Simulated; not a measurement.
# Ba3SbS2: a trial structure relaxed, part 2 of 2

Where does this trial cell of Ba3SbS2 go when cell and atoms are let free?

DFT PBE, scalar-relativistic, plane waves, PAW.

## Step 4: Final relaxation

The end of the coarse run is made exact in the group found at a tolerance of 0.06 Å and reduced to its primitive cell.

Contents of input.yaml:

```yaml
crystal:
  lattice:
    - [4.2067992104, 0.0, 0.0]
    - [0.0, 4.2067992104, 0.0]
    - [0.0, 0.0, 14.8300734374]
  atoms:
    - { symbol: Ba, position: [0.0, 0.0, 0.7669663632] }
    - { symbol: Ba, position: [0.0, 0.0, 0.2330336368] }
    - { symbol: Ba, position: [0.5, 0.5, 0.5] }
    - { symbol: Sb, position: [0.0, 0.0, 0.0] }
    - { symbol: S, position: [0.5, 0.5, 0.6996058505] }
    - { symbol: S, position: [0.5, 0.5, 0.3003941495] }
basis:
  ecutwfc: 420
kpoints:
  mp_grid: { grid: [10, 10, 4] }
hamiltonian:
  xc: pbe
scf:
  occupations: { method: gaussian, width: 0.1 }
output:
  forces: true
  stress: true
  eigenvalues: true
relax:
  adjacent_minimum: "off"
  f_tol: 0.01
  max_steps: 80
  cell: { stress_tol: 0.05 }
```

Command:

```console
dft run input.yaml --threads 1 --pin off --max-ram 2560MiB --backend cpu --events-out ev --progress --plain --runs-dir out
```

The log of the run, shortened:

```text
Warning: RAYON_NUM_THREADS=1 ignored (pool sized by the plan → 1); use --threads N
[...]
Pseudopotentials: kind: paw
Pseudopotential: Ba, paw, valence charge 10, recommended cutoff 420 eV (normal), Ba.paw
Pseudopotential: Sb, paw, valence charge 15, recommended cutoff 420 eV (normal), Sb.paw
Pseudopotential: S, paw, valence charge 6, recommended cutoff 420 eV (normal), S.paw
Functional definition: PBE
[...]
Crystal: 6 atoms, lattice volume = 262.450 Å³
Basis set: ecut = 420 eV, 5085 PW (Γ), exchange–correlation on 60×60×200 points (8 copies of the dense FFT grid, shifted against one another)
Bands: 35, of which v1, the nominal top of the filled ones, is band 29 counted from 1 (28 counted from 0)
Symmetry: 16 space group operations
Space group: P4/mmm (ITA 123), of the structure as read, at distance tolerance 6.4e-5 Å
k-points: 63 of 400
[...]
        0.000000      -0.011165       0.000000
       -0.000000       0.000000       0.026989
  P = ⅓ Tr σ = 0.0016 GPa (0.016 kbar)
--- Band table (eV; the first three rows and the last of 63) ---
[...]
--- Relaxed structure (3 steps of the walk, 3 accepted, 1 SCFs on fresh bases) ---
  F+E_penalty+E_count = -26144.36280133 eV   max|allowed force component| = 1.191e-3 eV/Å   (the final SCF, on the basis selected at the relaxed cell)
  cell:  # Å, volume = 261.6369 Å³
    - [4.198181863250154, -1.5818063914157496e-35, 0.0]
    - [-1.5818063914157496e-35, 4.198181863250154, 0.0]
    - [0.0, 0.0, 14.84487329056476]
  atoms:
    - { symbol: Ba, position: [-4.85085712667864e-36, 1.4902786871516561e-37, 0.7659611000714199] }
    - { symbol: Ba, position: [-4.7614404054495404e-36, 3.278613111733643e-37, 0.2340388999285803] }
    - { symbol: Ba, position: [0.5, 0.5, 0.5000000000000001] }
    - { symbol: Sb, position: [-5.119107290365938e-36, 4.172780324024637e-37, 0.0] }
    - { symbol: S, position: [0.5, 0.5, 0.7001456279245462] }
    - { symbol: S, position: [0.5, 0.5, 0.2998543720754541] }
```

It took 2 min on 1 thread of Arm Neoverse V2, shared host; peak memory 0.71 GiB.

Relaxation path:

```
step  E - E(step 1) (eV/cell)  largest force component (eV/Å)  pressure (GPa)  volume (Å³)
   1                   0.0000                          0.0849           -0.07       262.45
   2                  -0.0026                          0.0105            0.05       261.35
   3                  -0.0028                          0.0012            0.00       261.64
   4                  -0.0028                          0.0012            0.00       261.64
```

Step 1 is the start. Step 4 repeats the geometry before it on a plane-wave basis chosen anew for that cell, so its energy need not be comparable with the rows above.

|  | before | after | change |
| --- | --- | --- | --- |
| a (Å) | 4.207 | 4.198 | -0.2 % |
| b (Å) | 4.207 | 4.198 | -0.2 % |
| c (Å) | 14.830 | 14.845 | +0.1 % |
| volume (Å³/atom) | 43.74 | 43.61 | -0.3 % |
| shortest distance (Å) | 2.960 | 2.971 | +0.4 % |
| space group (0.01 Å) | P4/mmm | P4/mmm | same |

Forces and stress were held to the start's 16 operations: a distortion of lower symmetry was not tested.

## Step 5: Variant: dispersion d3bj, scf.algorithm direct_min

Contents of input.yaml:

```yaml
crystal:
  lattice:
    - [4.1981818633, 0.0, 0.0]
    - [0.0, 4.1981818633, 0.0]
    - [0.0, 0.0, 14.8448732906]
  atoms:
    - { symbol: Ba, position: [0.0, 0.0, 0.7659611001] }
    - { symbol: Ba, position: [0.0, 0.0, 0.2340388999] }
    - { symbol: Ba, position: [0.5, 0.5, 0.5] }
    - { symbol: Sb, position: [0.0, 0.0, 0.0] }
    - { symbol: S, position: [0.5, 0.5, 0.7001456279] }
    - { symbol: S, position: [0.5, 0.5, 0.2998543721] }
basis:
  ecutwfc: 420
kpoints:
  mp_grid: { grid: [10, 10, 4] }
hamiltonian:
  xc: pbe
  dispersion: d3bj
scf:
  occupations: { method: gaussian, width: 0.1 }
  algorithm: direct_min
output:
  forces: true
  eigenvalues: true
  stress: true
```

Command:

```console
dft run input.yaml --threads 1 --pin off --max-ram 2560MiB --backend cpu --events-out ev --progress --plain --runs-dir out
```

The log of the run, shortened:

```text
Warning: RAYON_NUM_THREADS=1 ignored (pool sized by the plan → 1); use --threads N
[...]
Pseudopotentials: kind: paw
Pseudopotential: Ba, paw, valence charge 10, recommended cutoff 420 eV (normal), Ba.paw
Pseudopotential: Sb, paw, valence charge 15, recommended cutoff 420 eV (normal), Sb.paw
Pseudopotential: S, paw, valence charge 6, recommended cutoff 420 eV (normal), S.paw
Functional definition: PBE
[...]
Crystal: 6 atoms, lattice volume = 261.637 Å³
Basis set: ecut = 420 eV, 5077 PW (Γ), exchange–correlation on 60×60×200 points (8 copies of the dense FFT grid, shifted against one another)
Bands: 35, of which v1, the nominal top of the filled ones, is band 29 counted from 1 (28 counted from 0)
Symmetry: 16 space group operations
Space group: P4/mmm (ITA 123), of the structure as read, at distance tolerance 6.4e-5 Å
k-points: 63 of 400
[...]
SCF converged after 7 iterations
Stability not checked: this state was not tested for a lower state beside it, because a direct minimisation reached the state, and no test of it is asked (direct_minimisation; see scf.lower_state_search)
Free energy (F): -26145.801341 eV
[...]
E sigma→0 (E₀):  -26145.793805 eV
Entropy (-TS):   -0.015072 eV (-2.512 meV/atom)
Fermi energy:    5.479170 eV
[...]
--- Forces (eV/Å), atoms counted from 1 ---
  atom   1  Ba     0.00000000     0.00000000     0.00886870
  atom   2  Ba     0.00000000     0.00000000    -0.00886870
  atom   3  Ba     0.00000000    -0.00000000     0.00000000
  atom   4  Sb     0.00000000     0.00000000     0.00000000
  atom   5  S      0.00000000     0.00000000    -0.00231444
  atom   6  S      0.00000000     0.00000000     0.00231444
[...]
--- Stress (GPa, compression-positive) ---
       -0.949358       0.000000       0.000000
        0.000000      -0.949358       0.000000
        0.000000       0.000000      -0.827484
  P = ⅓ Tr σ = -0.9087 GPa (-9.087 kbar)
--- Band table (eV; the first three rows and the last of 63) ---
[...]
```

It took 2.3 min on 1 thread of Arm Neoverse V2, shared host; peak memory 1.2 GiB.

```csv
run,ending,energy change,pressure (GPa),gap (eV),force (eV/Å),cycles,time
step 4,converged,0,0.0,0.00,0.00,-,2 min
variant,converged,-239.8 meV/atom (offset of the dispersion model),-0.9,0.00,0.01,7,2.3 min
```

Changing the dispersion term and solver moves the energy by -239.8 meV/atom, and the pressure goes from 0.0 to -0.9 GPa. The dispersion term adds attraction between atoms and pulls the pressure down.

## Step 6: Results

This closing draws on all 2 parts. Changes of volume or cell count from the first structure of part 1.

```
                              quantity                                                                       value
symmetry at the end (tolerance 0.05 Å)                                                space group P4/mmm (No. 123)
                     conventional cell  a = 4.198 Å, b = 4.198 Å, c = 14.845 Å, α = 90.00°, β = 90.00°, γ = 90.00°
                                volume                                                               43.61 Å³/atom
              energy over the elements                                                               -1.19 eV/atom
                       gap on the mesh                                                                none (metal)
```

What this shows: The space group P4/mmm (No. 123) is kept, and the volume per atom grows by 11.7 % from the first guess. It lies below the elements, which doesn't yet make it stable: competing phases were not computed in this session. No finished test with a distortion of lower symmetry is shown, so the end may be a saddle point. Spin-orbit coupling is left out for Sb. The final runs have no spin polarisation, so no magnetic state was tried and one may lie lower.
